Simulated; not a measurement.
# MnSe (Fm-3m): Heisenberg exchange couplings from a Python script

Wanted for MnSe (Fm-3m): the Heisenberg exchange couplings.

The COD entry's cell or inner coordinates are ideal or old and differ from later refinements, so a difference from it is no clean test against experiment.

All numbers are computed with an electronic-structure code through its Python package. Level of theory: DFT LDA, plane waves, PAW.

### 1 The system

The structure is cubic, space group Fm-3m (No. 225). The conventional cell has a = 5.440 Å, b = 5.440 Å, c = 5.440 Å, α = 90.00°, β = 90.00°, γ = 90.00°. Around Mn (site symmetry m-3m) lie 6 Se at 2.72 Å. Around Se (site symmetry m-3m) lie 6 Mn at 2.72 Å.

The script holds or builds the structure itself.

### 2 The script

jij_mnse.py reads:

```python
import dft as az
import numpy as np


def main() -> None:
    vectors = np.array([
        [0.0, 2.72, 2.72],
        [2.72, 0.0, 2.72],
        [2.72, 2.72, 0.0],
    ])
    mnse = (
        az.Lattice.of(vectors)
        .atom('Mn', (0.0, 0.0, 0.0))
        .atom('Se', (0.5, 0.5, 0.5))
        .moments(Mn=2.8)
    )

    base = (
        mnse.calculation()
        .functional('lda')
        .kpoints(density=1.9)
        .occupations('fermi_dirac', width=0.01)
        .spin('collinear')
        .scf(tolerance=1e-08, extra_bands=12)
        .eigenstates(nscf_kmesh=(6, 6, 6))
        .exchange_couplings(magnetic=['Mn'])
    )
    couplings = base.run(threads=1).exchange_couplings().to_plain()
    for atom in couplings['atoms']:
        print(atom['site']['symbol'], atom['role'], 'moment', round(atom['moment_mub'], 3), 'muB')
    shells = {}
    for pair in couplings['pairs']:
        key = (pair['site'], pair['partner'], round(float(np.linalg.norm(pair['displacement_ang'])), 2))
        shells.setdefault(key, []).append(1000 * pair['coupling_ev'])
    print('site partner distance (A)  count  mean J (meV)')
    for (i, j, d), values in sorted(shells.items(), key=lambda item: item[0][2])[:10]:
        print(f'{i:4d} {j:7d} {d:12.2f} {len(values):6d} {np.mean(values):13.3f}')
    print('mean-field order:', couplings['mean_field_order'])


if __name__ == '__main__':
    main()
```

### 3 The calls as engine input

The engine receives this input:

```yaml
crystal:
  lattice:
    - [0.0, 2.72, 2.72]
    - [2.72, 0.0, 2.72]
    - [2.72, 2.72, 0.0]
  atoms:
    - { symbol: Mn, position: [0.0, 0.0, 0.0] }
    - { symbol: Se, position: [0.5, 0.5, 0.5] }
kpoints:
  mp_grid:
    kspacing: 0.5263157894736842
hamiltonian:
  xc: lda
magnetization:
  spin_polarized: true
  per_species:
    Mn: 2.8
scf:
  n_extra_bands: 12
  convergence:
    dr2_threshold: 1.0e-08
  occupations:
    method: fermi_dirac
    width: 0.01
output:
  eigenstates:
    nscf_kmesh:
      grid: [6, 6, 6]
    exchange_couplings:
      magnetic:
        - { species: Mn }
```

### 4 Launch

Command:

```
> python jij_mnse.py
```

Log:

```text
DeckWarning: basis.ecutwfc = 420 eV, auto-derived from the records' recommended cutoffs: set by Mn (normal level)
Mn magnetic moment 4.432 muB
Se relaxed moment 0.016 muB
site partner distance (A)  count  mean J (meV)
   0       0         3.85     12         2.152
   0       0         5.44      6         4.297
   0       0         6.66     24         0.006
   0       0         7.69     12        -0.187
   0       0         8.60     24        -0.068
   0       0         9.42      8        -1.018
   0       0        10.18     48        -0.032
   0       0        10.88      6        -2.969
   0       0        11.54     36        -0.053
   0       0        12.16     24         0.574
mean-field order: {'temperature_k': 318.4710552765294, 'q_frac': [0.0, 0.0, 0.16666666666666666]}
```

(Warnings from the package without file and line.)

It took 22 s on 1 thread of Arm Neoverse V1, shared host; peak memory 0.98 GiB.

### 5 The run's own record

From the engine's report, whether the script printed it or not:

```csv
item,value
SCF cycles in all,12
k-points solved,8
plane waves,749
bands,28
valence electrons,31
free energy (eV),-9224.46688
Fermi level (eV),10.897
```

### 6 Summary of results

```
              quantity                               value
           free energy  -9224.4669 eV (-4612.2334 eV/atom)
       gap on the mesh                                none
moment, net / absolute             4.38 / 4.38 μB per cell
```

Filled and empty levels meet on the mesh: no gap at this level. Reading the output:
- For a metal this mesh is far too coarse, so the numbers only illustrate the procedure.
- With one magnetic atom the cell can hold only ferromagnetic order.
- Of the deposited cell: the entry's cell lengths or inner coordinates differ somewhat from later room-temperature determinations.
- Without a Hubbard U or exact exchange, semilocal functionals often make such 3d compounds metallic or too weakly gapped.
- The couplings are those of E = -sum over i != j of J_ij e_i.e_j for unit vectors, so J > 0 favours parallel moments. Couplings oscillate with the k-mesh and hold for small turns from this magnetic state; mean-field temperatures overestimate ordering, and where the couplings favour a wavevector other than zero the state started from isn't the stable order.
